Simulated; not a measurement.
# MoRu3: what a guessed cell relaxes into, part 2 of 2

The task: take a trial cell of MoRu3 to zero force and stress.

DFT PBE, scalar-relativistic, plane waves, PAW. The steps go on from the part before.

### 4 Spin check on a coarse mesh

The input, input.yaml:

```yaml
crystal:
  lattice:
    - [0.0, 3.0786851138, 3.0786851138]
    - [3.0786851138, 0.0, 3.0786851138]
    - [3.0786851138, 3.0786851138, 0.0]
  atoms:
    - { symbol: Mo, position: [0.5, 0.5, 0.5], spin: 1.0 }
    - { symbol: Ru, position: [0.75, 0.75, 0.75], spin: 1.0 }
    - { symbol: Ru, position: [0.25, 0.25, 0.25], spin: 1.0 }
    - { symbol: Ru, position: [0.0, 0.0, 0.0], spin: 1.0 }
basis:
  ecutwfc: 420
kpoints:
  mp_grid: { grid: [6, 6, 6] }
hamiltonian:
  xc: pbe
scf:
  occupations: { method: gaussian, width: 0.1 }
  lower_state_search: "off"
output:
  forces: true
  stress: true
  eigenvalues: true
  populations: true
magnetization:
  spin_polarized: true
```

Run with:

```sh
> dft run input.yaml --threads 1 --pin off --max-ram 2560MiB --backend cpu --events-out ev --progress --plain --runs-dir out
```

The log of the run (excerpt; [...] marks lines left out):

```text
[...]
SCF converged after 16 iterations
Magnetization: 2.2399 μB (32.1200 up, 29.8800 down)
Absolute magnetization: 2.3601 μB (∫|ρ↑−ρ↓|, with the PAW one-centre terms)
Spin contamination: 0.0435 ħ² per cell (⟨S²⟩ above its minimum at these occupations)
Per-site moments (μB) at R_I (Å): [(-0.016508852172782695, 1.0998155515065615), (0.5681892784478352, 1.0998155515065615), (0.5681892784478354, 1.0998155515065617), (1.0130547088334074, 1.0998155515065615)]
Free energy (F): -22590.383360 eV
[...]
E sigma→0 (E₀):  -22590.367655 eV
Entropy (-TS):   -0.031409 eV (-7.852 meV/atom)
Fermi energy:    22.016179 eV
[...]
--- Forces (eV/Å), atoms counted from 1 ---
  atom   1  Mo     0.00000000    -0.00000000     0.00000000
  atom   2  Ru    -0.00000000    -0.00000000     0.00000000
  atom   3  Ru     0.00000000     0.00000000    -0.00000000
  atom   4  Ru    -0.00000000     0.00000000    -0.00000000
[...]
--- Stress (GPa, compression-positive) ---
        2.042210      -0.000000       0.000000
        0.000000       2.042210       0.000000
        0.000000       0.000000       2.042210
  P = ⅓ Tr σ = 2.0422 GPa (20.422 kbar)
--- Band table (eV; the first three rows and the last of 32) ---
[...]
--- Löwdin populations: 4 sites ---
  site symbol       q [e]    m [muB]
     0     Mo     13.8879    -0.0361
     1     Ru     15.9115     0.5959
     2     Ru     15.9115     0.5959
     3     Ru     15.9144     1.1020
  spilling = 0.006043 (of n_electrons = 62.000000)
```

It took 7.9 s on 1 thread of Arm Neoverse V2, shared host; peak memory 0.34 GiB.

Site by site:

| atom | moment in the atom's sphere (μB) | Löwdin electrons |
| --- | --- | --- |
| Mo1 | -0.02 | 13.89 |
| Ru2 | 0.57 | 15.91 |
| Ru3 | 0.57 | 15.91 |
| Ru4 | 1.01 | 15.91 |

The Löwdin counts miss 0.37 of the 62 electrons, which the atomic orbitals do not span, so they are no charges.

The same cell is solved with trial moments on Mo and Ru. The largest site moment that stays is 1.01 μB and the cell's total 2.24 μB. The workflow keeps spin only above 0.25 μB on a site, so spin is kept from here on.

### 5 Relaxation on the finer mesh

The end of the coarse run is made exact in the group found at a tolerance of 0.06 Å and reduced to its primitive cell.

The input, input.yaml:

```yaml
crystal:
  lattice:
    - [0.0, 3.0786851138, 3.0786851138]
    - [3.0786851138, 0.0, 3.0786851138]
    - [3.0786851138, 3.0786851138, 0.0]
  atoms:
    - { symbol: Mo, position: [0.5, 0.5, 0.5] }
    - { symbol: Ru, position: [0.75, 0.75, 0.75], spin: 0.63 }
    - { symbol: Ru, position: [0.25, 0.25, 0.25], spin: 0.63 }
    - { symbol: Ru, position: [0.0, 0.0, 0.0], spin: 1.11 }
basis:
  ecutwfc: 420
kpoints:
  mp_grid: { grid: [14, 14, 14] }
hamiltonian:
  xc: pbe
scf:
  occupations: { method: gaussian, width: 0.1 }
output:
  forces: true
  stress: true
  eigenvalues: true
  populations: true
  write_density: true
  write_potential: true
  elf: true
  volumetric_format: npy
magnetization:
  spin_polarized: true
relax:
  adjacent_minimum: "off"
  f_tol: 0.01
  max_steps: 80
  cell: { stress_tol: 0.05 }
```

Run with:

```sh
> dft run input.yaml --threads 1 --pin off --max-ram 2560MiB --backend cpu --events-out ev --progress --plain --runs-dir out
```

The log of the run:

```text
Warning: RAYON_NUM_THREADS=1 ignored (pool sized by the plan → 1); use --threads N
[... 9 set-up lines as earlier in the session ...]
Crystal: 4 atoms, lattice volume = 58.361 Å³
Basis set: ecut = 420 eV, 1139 PW (Γ), exchange–correlation on 60×60×60 points (8 copies of the dense FFT grid, shifted against one another)
Bands: 39, of which v1, the nominal top of the filled ones, is band 31 counted from 1 (30 counted from 0)
[... 1 set-up line as earlier in the session ...]
Space group: Fm-3m (ITA 225), of the structure as read, at distance tolerance 3.9e-5 Å
Magnetic group: BNS 225.116 (UNI 1618), of the structure as read, at distance tolerance 3.9e-5 Å
k-points: 104 of 2744
[... 5 set-up lines as earlier in the session ...]
Initial density: superposition of atomic densities (chi_scale 0.1, normalization cell)
Starting moments: Σ|m| = 2.37 μB on 3 of 4 sites
[... 2 set-up lines as earlier in the session ...]
SCF iter   1: F=—  HF=-22594.036981 eV  |F-HF|=—  |Δ(HF+E_count)|=         —  Δρ=5.70e-2 (↑5.53e-2 ↓5.70e-2)  dr2=7.30e0  dr2_m=4.05e-2  M=1.946 μB ∫|m|=1.996 μB  β_m=0.30  ethr=3.10e-3  ⟨swp⟩=5.5  Hψ=28112  notcnv=0
Mixer restart at iter 1: flushing history
preconditioner: auto → Kerker (q_TF=auto, 2.756 Å⁻¹)  [metal: Δε(μ)=0.004 eV  Ē_g=5.585 eV  σ=0.100 eV  W_gap=0.02  n_scr=14 (ndim 8)  ℏωp=26.6 eV  f_vac=0.000  D(μ)=6.89/eV (n_scr^D=112)]
spin=Collinear: Kerker preconditioning applied to the charge; magnetization (m = ρ↑ − ρ↓) channel mixes plain (no charge-response kernel on spin).
SCF iter   2: F=—  HF=-22591.744121 eV  |F-HF|=—  |Δ(HF+E_count)|=    2.29e0  Δρ=3.99e-2 (↑3.73e-2 ↓3.99e-2)  dr2=3.39e0  dr2_m=2.45e-2  M=1.937 μB ∫|m|=1.997 μB  β_m=0.61  ethr=3.10e-3  ⟨swp⟩=2.5  Hψ=14283  notcnv=0  defer=342
SCF iter   3: F=—  HF=-22590.398623 eV  |F-HF|=—  |Δ(HF+E_count)|=    1.35e0  Δρ=6.24e-3 (↑6.21e-3 ↓6.24e-3)  dr2=3.17e-2  dr2_m=2.11e-3  M=1.899 μB ∫|m|=2.006 μB  β_m=0.80  ethr=3.10e-3  ⟨swp⟩=2.0  Hψ=14442  notcnv=0  defer=343
SCF iter   4: F=—  HF=-22590.385840 eV  |F-HF|=—  |Δ(HF+E_count)|=         —  Δρ=1.97e-3 (↑1.97e-3 ↓1.75e-3)  dr2=7.15e-3  dr2_m=6.00e-4  M=1.930 μB ∫|m|=2.054 μB  β_m=0.80  ethr=5.12e-5  ⟨swp⟩=2.1  Hψ=13549  notcnv=0  defer=326
Mixer restart at iter 4: flushing history
SCF iter   5: F=—  HF=-22590.385527 eV  |F-HF|=—  |Δ(HF+E_count)|=   3.13e-4  Δρ=1.17e-3 (↑5.80e-4 ↓1.17e-3)  dr2=1.86e-3  dr2_m=1.82e-4  M=1.944 μB ∫|m|=2.074 μB  β_m=0.76  ethr=1.15e-5  ⟨swp⟩=2.0  Hψ=11752  notcnv=0  defer=326
SCF iter   6: F=—  HF=-22590.385570 eV  |F-HF|=—  |Δ(HF+E_count)|=   4.27e-5  Δρ=7.79e-4 (↑7.79e-4 ↓6.55e-4)  dr2=1.66e-4  dr2_m=2.32e-4  M=1.965 μB ∫|m|=2.097 μB  β_m=0.88  ethr=3.00e-6  ⟨swp⟩=2.1  Hψ=10550  notcnv=0  defer=326
SCF iter   7: F=—  HF=-22590.385614 eV  |F-HF|=—  |Δ(HF+E_count)|=   4.42e-5  Δρ=3.13e-4 (↑2.83e-4 ↓3.13e-4)  dr2=2.35e-5  dr2_m=4.34e-5  M=1.992 μB ∫|m|=2.129 μB  β_m=0.94  ethr=2.68e-7  ⟨swp⟩=2.1  Hψ=12309  notcnv=0  defer=326
SCF iter   8: F=—  HF=-22590.385611 eV  |F-HF|=—  |Δ(HF+E_count)|=   3.00e-6  Δρ=1.19e-4 (↑1.19e-4 ↓9.33e-5)  dr2=1.39e-6  dr2_m=5.75e-6  M=2.009 μB ∫|m|=2.150 μB  β_m=0.97  ethr=3.79e-8  ⟨swp⟩=2.1  Hψ=14252  notcnv=0  defer=326
SCF iter   9: F=—  HF=-22590.385610 eV  |F-HF|=—  |Δ(HF+E_count)|=   4.01e-7  Δρ=1.67e-5 (↑1.58e-5 ↓1.67e-5)  dr2=2.12e-7  dr2_m=9.04e-8  M=2.016 μB ∫|m|=2.158 μB  β_m=0.99  ethr=2.24e-9  ⟨swp⟩=2.0  Hψ=14679  notcnv=0  defer=326
SCF iter  10: F=—  HF=-22590.385610 eV  |F-HF|=—  |Δ(HF+E_count)|=   3.81e-8  Δρ=6.47e-6 (↑4.71e-6 ↓6.47e-6)  dr2=5.53e-8  dr2_m=9.50e-9  M=2.017 μB ∫|m|=2.159 μB  β_m=0.99  ethr=3.42e-10  ⟨swp⟩=2.0  Hψ=14328  notcnv=0  defer=326
SCF iter  11: F=—  HF=-22590.385610 eV  |F-HF|=—  |Δ(HF+E_count)|=   3.33e-8  Δρ=1.98e-6 (↑1.98e-6 ↓1.52e-6)  dr2=1.49e-9  dr2_m=1.04e-9  M=2.016 μB ∫|m|=2.159 μB  β_m=0.96  ethr=8.92e-11  ⟨swp⟩=2.0  Hψ=12958  notcnv=0  defer=326
SCF iter  12: F=-22590.385610 eV  HF=-22590.385610 eV  |F-HF|=2.44e-9  |Δ(HF+E_count)|=   1.81e-9  Δρ=9.58e-7 (↑5.70e-7 ↓9.58e-7)  dr2=2.67e-9  dr2_m=2.42e-11  M=2.016 μB ∫|m|=2.159 μB  ethr=2.41e-12  ⟨swp⟩=9.6  Hψ=46285  notcnv=0
SCF 1 converged in 12 iterations: F = -22590.385610 eV  dr2 = 2.67e-9
relax step   1: F+E_penalty+E_count = -22590.38561042 eV  Δ(F+E_penalty+E_count) = +0.000e0 eV  max|allowed force component| = 1.503e-17 eV/Å  Δτ_max = 0.0000 Å  P = +1.742 GPa  Ω = 58.361 Å³  (12 SCF iters, dr2 threshold 1.00e-7 eV, accepted)
[... 17 lines left out ...]
relax step   2: F+E_penalty+E_count = -22590.38442837 eV  Δ(F+E_penalty+E_count) = +1.182e-3 eV  max|allowed force component| = 7.864e-17 eV/Å  Δτ_max = 0.0000 Å  P = -1.978 GPa  Ω = 59.271 Å³  energy of the carried Pulay correction = -3.731e-4 eV  (9 SCF iters, dr2 threshold 4.00e-7 eV, rejected (line search))
[... 19 lines left out ...]
relax step   3: F+E_penalty+E_count = -22590.38768750 eV  Δ(F+E_penalty+E_count) = -2.077e-3 eV  max|allowed force component| = 4.857e-17 eV/Å  Δτ_max = 0.0000 Å  P = -0.023 GPa  Ω = 58.784 Å³  energy of the carried Pulay correction = -1.740e-4 eV  (14 SCF iters, accepted)
[... 13 lines left out ...]
relax step   4: F+E_penalty+E_count = -22590.38784746 eV  Δ(F+E_penalty+E_count) = -1.600e-4 eV  max|allowed force component| = 5.551e-17 eV/Å  Δτ_max = 0.0000 Å  P = -0.026 GPa  Ω = 58.784 Å³  stress off target by 2.60e-2 GPa  SCF on the basis re-selected at this cell (its energy is not comparable with the rows above)  (8 SCF iters)
basis re-selected at this cell: Δ(F+E_penalty+E_count) = -1.600e-4 eV, ΔP = -0.003 GPa vs the last step (what re-selecting the basis moved, of the pressure what is left beyond the Pulay correction that the steps carried, after the strain that the cell walked since its last selection, with what the two solves' SCF thresholds leave and, on support functions, any second-order correction that the steps lacked; it is no measure of the basis error at this ecutwfc). This SCF's stress stands 2.60e-2 GPa from its target on what of the cell is left free (relax.cell.stress_tol is 5.00e-2 GPa) and its largest allowed force component is 5.55e-17 eV/Å (relax.f_tol is 1.00e-2 eV/Å): within both
SCF converged after 8 iterations
Magnetization: 2.1443 μB (32.0721 up, 29.9279 down)
Absolute magnetization: 2.2991 μB (∫|ρ↑−ρ↓|, with the PAW one-centre terms)
Spin contamination: 0.0458 ħ² per cell (⟨S²⟩ above its minimum at these occupations)
Per-site moments (μB) at R_I (Å): [(-0.044392707645139, 1.1024631641193638), (0.555994302673266, 1.1024631641193638), (0.5559943026732662, 1.1024631641193647), (0.9881034979953589, 1.1024631641193645)]
Free energy (F): -22590.387847 eV
Harris-Foulkes:  -22590.387847 eV  (|F-HF|=3.64e-12)
Internal energy: -22590.352071 eV  (E = F + TS)
E sigma→0 (E₀):  -22590.369959 eV
Entropy (-TS):   -0.035776 eV (-8.944 meV/atom)
Fermi energy:    21.836202 eV
--- Per-component energies (eV) ---
  E_band       = -279.525392
  E_kinetic    = 1981.125715
  E_local      = -4791.881067  (includes V_loc(G=0)·N_el)
  E_nonlocal   = 1174.873242
  E_hartree    = 1555.557906
  E_xc         = -753.451025
  E_vxc        = -944.357676  (∫ρ·V_xc dr)
  E_paw        = -13584.510864  (= ΣΔE_a)
  E_vpaw       = -810.400816  (= ΣTr[D̂ρ^β])
  E_aug_tail   = -0.000509  (compensation charges beyond the density's cutoff)
  E_ewald      = -8172.065470
  E_smearing   = -0.035776  (= −TS)
  E_closure    = 0.000000  (closes the sum)
  Σ components = -22590.387847   (vs F -22590.387847, Δ=0.00e0)
--- Forces (eV/Å), atoms counted from 1 ---
  atom   1  Mo     0.00000000    -0.00000000    -0.00000000
  atom   2  Ru     0.00000000     0.00000000     0.00000000
  atom   3  Ru    -0.00000000    -0.00000000    -0.00000000
  atom   4  Ru    -0.00000000     0.00000000     0.00000000
  max |Σ_I F_I| component: 9.25e-18 eV/Å
--- Stress (GPa, compression-positive) ---
       -0.026015       0.000000      -0.000000
        0.000000      -0.026015       0.000000
       -0.000000       0.000000      -0.026015
  P = ⅓ Tr σ = -0.0260 GPa (-0.260 kbar)
--- Band table (eV; the first three rows and the last of 208) ---
  k-point 0 ↑: bands = ["-51.3444", "-51.2644", "-51.1451", "-39.4914", "-21.4446", "-21.4446", "-21.4446", "-21.3568", "-21.3568", "-21.3568", "-21.0321", "-21.0321", "-21.0321", "-13.5595", "-13.5595", "-13.5595", "14.1109", "15.7634", "15.7634", "18.1864", "18.1864", "18.1864", "18.3185", "18.3185", "18.3185", "19.3310", "19.3310", "19.3310", "21.4908", "21.4908", "21.8569", "21.8569", "23.5407", "23.5407", "23.9802", "23.9802", "23.9802", "30.5803", "30.7465"]
[... 3 lines left out ...]
--- Relaxed structure (3 steps of the walk, 2 accepted, 1 SCFs on fresh bases) ---
  F+E_penalty+E_count = -22590.38784746 eV   max|allowed force component| = 5.551e-17 eV/Å   (the final SCF, on the basis selected at the relaxed cell)
  cell:  # Å, volume = 58.7839 Å³
    - [-1.1783047826071052e-34, 3.086096507034966, 3.086096507034966]
    - [3.086096507034966, -1.5604576850742746e-34, 3.086096507034966]
    - [3.086096507034966, 3.086096507034966, 0.0]
  atoms:
    - { symbol: Mo, position: [0.5, 0.5, 0.5] }
    - { symbol: Ru, position: [0.7499999999999999, 0.7499999999999999, 0.7499999999999999] }
    - { symbol: Ru, position: [0.25, 0.25, 0.25] }
    - { symbol: Ru, position: [-3.2581718351299045e-37, 3.8283519062776333e-36, -7.49379522079877e-36] }
--- Löwdin populations: 4 sites ---
  site symbol       q [e]    m [muB]
     0     Mo     13.8872    -0.0713
     1     Ru     15.9140     0.5827
     2     Ru     15.9140     0.5827
     3     Ru     15.9221     1.0718
  spilling = 0.005850 (of n_electrons = 62.000000)
```

Run time: 2.4 min. Hardware: 1 thread of Arm Neoverse V2, shared host; peak memory 0.61 GiB.

Step by step:

| step | energy from step 1 (eV/cell) | largest force component (eV/Å) | pressure (GPa) | volume (Å³) |
| --- | --- | --- | --- | --- |
| 1 | 0.0000 | 0.0000 | 1.74 | 58.36 |
| 2 | 0.0012 | 0.0000 | -1.98 | 59.27 |
| 3 | -0.0021 | 0.0000 | -0.02 | 58.78 |
| 4 | -0.0022 | 0.0000 | -0.03 | 58.78 |

Step 1 is the start. Step 4 repeats the geometry before it on a plane-wave basis chosen anew for that cell, so its energy need not be comparable with the rows above. Step 2 was tried and not accepted.

Lengths and angles in the start's conventional setting:

|  | before | after | change |
| --- | --- | --- | --- |
| a (Å) | 6.157 | 6.172 | +0.2 % |
| b (Å) | 6.157 | 6.172 | +0.2 % |
| c (Å) | 6.157 | 6.172 | +0.2 % |
| volume (Å³/atom) | 14.59 | 14.70 | +0.7 % |
| shortest distance (Å) | 2.666 | 2.673 | +0.2 % |
| space group (0.01 Å) | Fm-3m | Fm-3m | same |

Forces and stress were held to the start's 48 operations: a distortion of lower symmetry was not tested.

Per atom:

| atom | moment in the atom's sphere (μB) | Löwdin electrons |
| --- | --- | --- |
| Mo1 | -0.04 | 13.89 |
| Ru2 | 0.56 | 15.91 |
| Ru3 | 0.56 | 15.91 |
| Ru4 | 0.99 | 15.92 |

The Löwdin counts miss 0.36 of the 62 electrons, which the atomic orbitals do not span, so they are no charges.

The maps below are laid out on this run's own conventional cell (a, b, c = 6.172, 6.172, 6.172 Å).

Density in a lattice plane of the grid's cell (edges 6.17 and 6.17 Å, at 0.000 of the third edge), which holds Mo and Ru.

Ten even steps from '0' (0.24 e/Å³) to '9' (10.11 e/Å³):
```
874100000135653100000147
431000000012321000000013
000000000000000000000000
000000000000000000000000
000000000000000000000000
000000000000000000000000
000000000000000000000000
321000000013431000000012
653100000147874100000135
664100000159995100000146
653100000147874100000135
321000000013431000000012
000000000000000000000000
000000000000000000000000
000000000000000000000000
000000000000000000000000
000000000000000000000000
431000000012321000000013
874100000135653100000147
995100000146664100000159
```
Columns run along the first of these edges and rows up along the second, over one cell in 24 and 20 even steps from the bottom left corner. Atoms in the plane (fractional): Mo at (0.00, 0.50), Mo at (0.50, 0.00), Ru at (0.00, 0.00), Ru at (0.50, 0.50).

ELF in the same plane.

Ten even steps from '0' (0.14) to '9' (0.70):
```
688512310599799501321588
885212321269996212321258
321123332111211123332112
112223333210001233332221
233333333333233333333333
001233332221112223333210
211123332112321123332111
996212321258885212321269
799501321588688512310599
169600222695059622200696
799501321588688512310599
996212321258885212321269
211123332112321123332111
001233332221112223333210
233333333333233333333333
112223333210001233332221
321123332111211123332112
885212321269996212321258
688512310599799501321588
059622200696169600222695
```
Columns run along the first of these edges and rows up along the second, over one cell in 24 and 20 even steps from the bottom left corner. Atoms in the plane (fractional): Mo at (0.00, 0.50), Mo at (0.50, 0.00), Ru at (0.00, 0.00), Ru at (0.50, 0.50).

Both are smooth fields of the valence electrons: close to the nuclei they are not physical.

Spin density (up less down) in a lattice plane of the grid's cell (edges 6.17 and 6.17 Å, at 0.000 of the third edge), which holds Mo and Ru.

Ten even steps from '0' (-0.03 e/Å³) to '9' (0.63 e/Å³):
```
965310000000000000001356
852100000000000000000125
321000000000000000000012
100000000000000000000000
000000000000000000000000
000000000000100000000000
000000000012321000000000
000000000125852100000000
000000001356965310000000
000000002588988520000000
000000001356965310000000
000000000125852100000000
000000000012321000000000
000000000000100000000000
000000000000000000000000
100000000000000000000000
321000000000000000000012
852100000000000000000125
965310000000000000001356
988520000000000000002588
```
Columns run along the first of these edges and rows up along the second, over one cell in 24 and 20 even steps from the bottom left corner. Atoms in the plane (fractional): Mo at (0.00, 0.50), Mo at (0.50, 0.00), Ru at (0.00, 0.00), Ru at (0.50, 0.50).

### 6 Variant: starting moments, dr2_threshold 1.0e-05, spin_polarized left out

The input, input.yaml:

```yaml
crystal:
  lattice:
    - [0.0, 3.0786851138, 3.0786851138]
    - [3.0786851138, 0.0, 3.0786851138]
    - [3.0786851138, 3.0786851138, 0.0]
  atoms:
    - { symbol: Mo, position: [0.5, 0.5, 0.5] }
    - { symbol: Ru, position: [0.75, 0.75, 0.75] }
    - { symbol: Ru, position: [0.25, 0.25, 0.25] }
    - { symbol: Ru, position: [0.0, 0.0, 0.0] }
basis:
  ecutwfc: 420
kpoints:
  mp_grid: { grid: [14, 14, 14] }
hamiltonian:
  xc: pbe
scf:
  occupations: { method: gaussian, width: 0.1 }
  convergence: { dr2_threshold: 1.0e-05 }
output:
  forces: true
  eigenvalues: true
  stress: true
relax:
  adjacent_minimum: "off"
  f_tol: 0.01
  max_steps: 80
  cell: { stress_tol: 0.05 }
```

Run with:

```sh
> dft run input.yaml --threads 1 --pin off --max-ram 2560MiB --backend cpu --events-out ev --progress --plain --runs-dir out
```

The log of the run (excerpt; [...] marks lines left out):

```text
Warning: scf.convergence.dr2_threshold = 1e-5 eV is looser than this run's default, which is 1e-7 eV or tighter. The error in the forces grows as the threshold's square root, so leave the key out unless less accurate forces are enough
Warning: relax.cell: scf.convergence.dr2_threshold = 1e-5 eV is looser than the 4e-10 eV advised for a relaxation that steers and ends on the stress (1e-10 eV for each atom of the cell: 4). What an SCF threshold leaves in a stress goes as its square root, and in the free energy as the [...]
Warning: RAYON_NUM_THREADS=1 ignored (pool sized by the plan → 1); use --threads N
[...]
[... 4 set-up lines as earlier in the session ...]
[...]
Crystal: 4 atoms, lattice volume = 58.361 Å³
Basis set: ecut = 420 eV, 1139 PW (Γ), exchange–correlation on 60×60×60 points (8 copies of the dense FFT grid, shifted against one another)
Bands: 38, of which v1, the nominal top of the filled ones, is band 31 counted from 1 (30 counted from 0)
[...]
SCF converged after 6 iterations
Free energy (F): -22590.357107 eV
[...]
E sigma→0 (E₀):  -22590.334922 eV
Entropy (-TS):   -0.044370 eV (-11.092 meV/atom)
Fermi energy:    22.027779 eV
[...]
--- Forces (eV/Å), atoms counted from 1 ---
  atom   1  Mo     0.00000000     0.00000000     0.00000000
  atom   2  Ru     0.00000000     0.00000000     0.00000000
  atom   3  Ru     0.00000000    -0.00000000     0.00000000
  atom   4  Ru    -0.00000000    -0.00000000     0.00000000
[...]
--- Stress (GPa, compression-positive) ---
        0.029653       0.000000      -0.000000
       -0.000000       0.029653      -0.000000
       -0.000000      -0.000000       0.029653
  P = ⅓ Tr σ = 0.0297 GPa (0.297 kbar)
--- Band table (eV; the first three rows and the last of 104) ---
[...]
--- Relaxed structure (1 steps of the walk, 1 accepted, 1 SCFs on fresh bases) ---
  F+E_penalty+E_count = -22590.35710683 eV   max|allowed force component| = 4.626e-18 eV/Å   (the final SCF, on the basis selected at the relaxed cell)
  cell:  # Å, volume = 58.3614 Å³
    - [0.0, 3.0786851138, 3.0786851138]
    - [3.0786851138, 0.0, 3.0786851138]
    - [3.0786851138, 3.0786851138, 0.0]
  atoms:
    - { symbol: Mo, position: [0.5, 0.5, 0.5] }
    - { symbol: Ru, position: [0.75, 0.75, 0.75] }
    - { symbol: Ru, position: [0.25, 0.25, 0.25] }
    - { symbol: Ru, position: [0.0, 0.0, 0.0] }
```

It took 23 s on 1 thread of Arm Neoverse V2, shared host; peak memory 0.44 GiB.

| run | ending | energy change | pressure (GPa) | gap (eV) | abs. moment (μB) | force (eV/Å) | cycles | time |
| --- | --- | --- | --- | --- | --- | --- | --- | --- |
| step 5 | converged | 0 | 0.0 | 0.00 | 2.30 | 0.00 | - | 2.4 min |
| variant | converged | +7.7 meV/atom | 0.0 | 0.00 | 0.00 | 0.00 | - | 23 s |

Changing the spin polarisation and convergence setting moves the energy by +7.7 meV/atom, and the absolute moment goes from 2.30 to 0.00 μB and the final volume goes from 58.78 to 58.36 Å³. The runs ended in different states; step 5 is the lower.

### 7 Results

The summary covers parts 1 to 2. Changes of volume or cell count from the first structure of part 1.

```
                              quantity                                                                      value
symmetry at the end (tolerance 0.05 Å)                                                space group Fm-3m (No. 225)
                     conventional cell  a = 6.172 Å, b = 6.172 Å, c = 6.172 Å, α = 90.00°, β = 90.00°, γ = 90.00°
                                volume                                                              14.70 Å³/atom
              energy over the elements                                                              +0.43 eV/atom
                       gap on the mesh                                                               none (metal)
                          total moment                                                               2.14 μB/cell
```

**Reading.** The space group Fm-3m (No. 225) is kept, and the volume per atom grows by 9.4 % from the first guess. The formation energy is positive, so the separate elements lie lower. No finished test with a distortion of lower symmetry is shown, so the end may be a saddle point. Other magnetic orders were not searched.
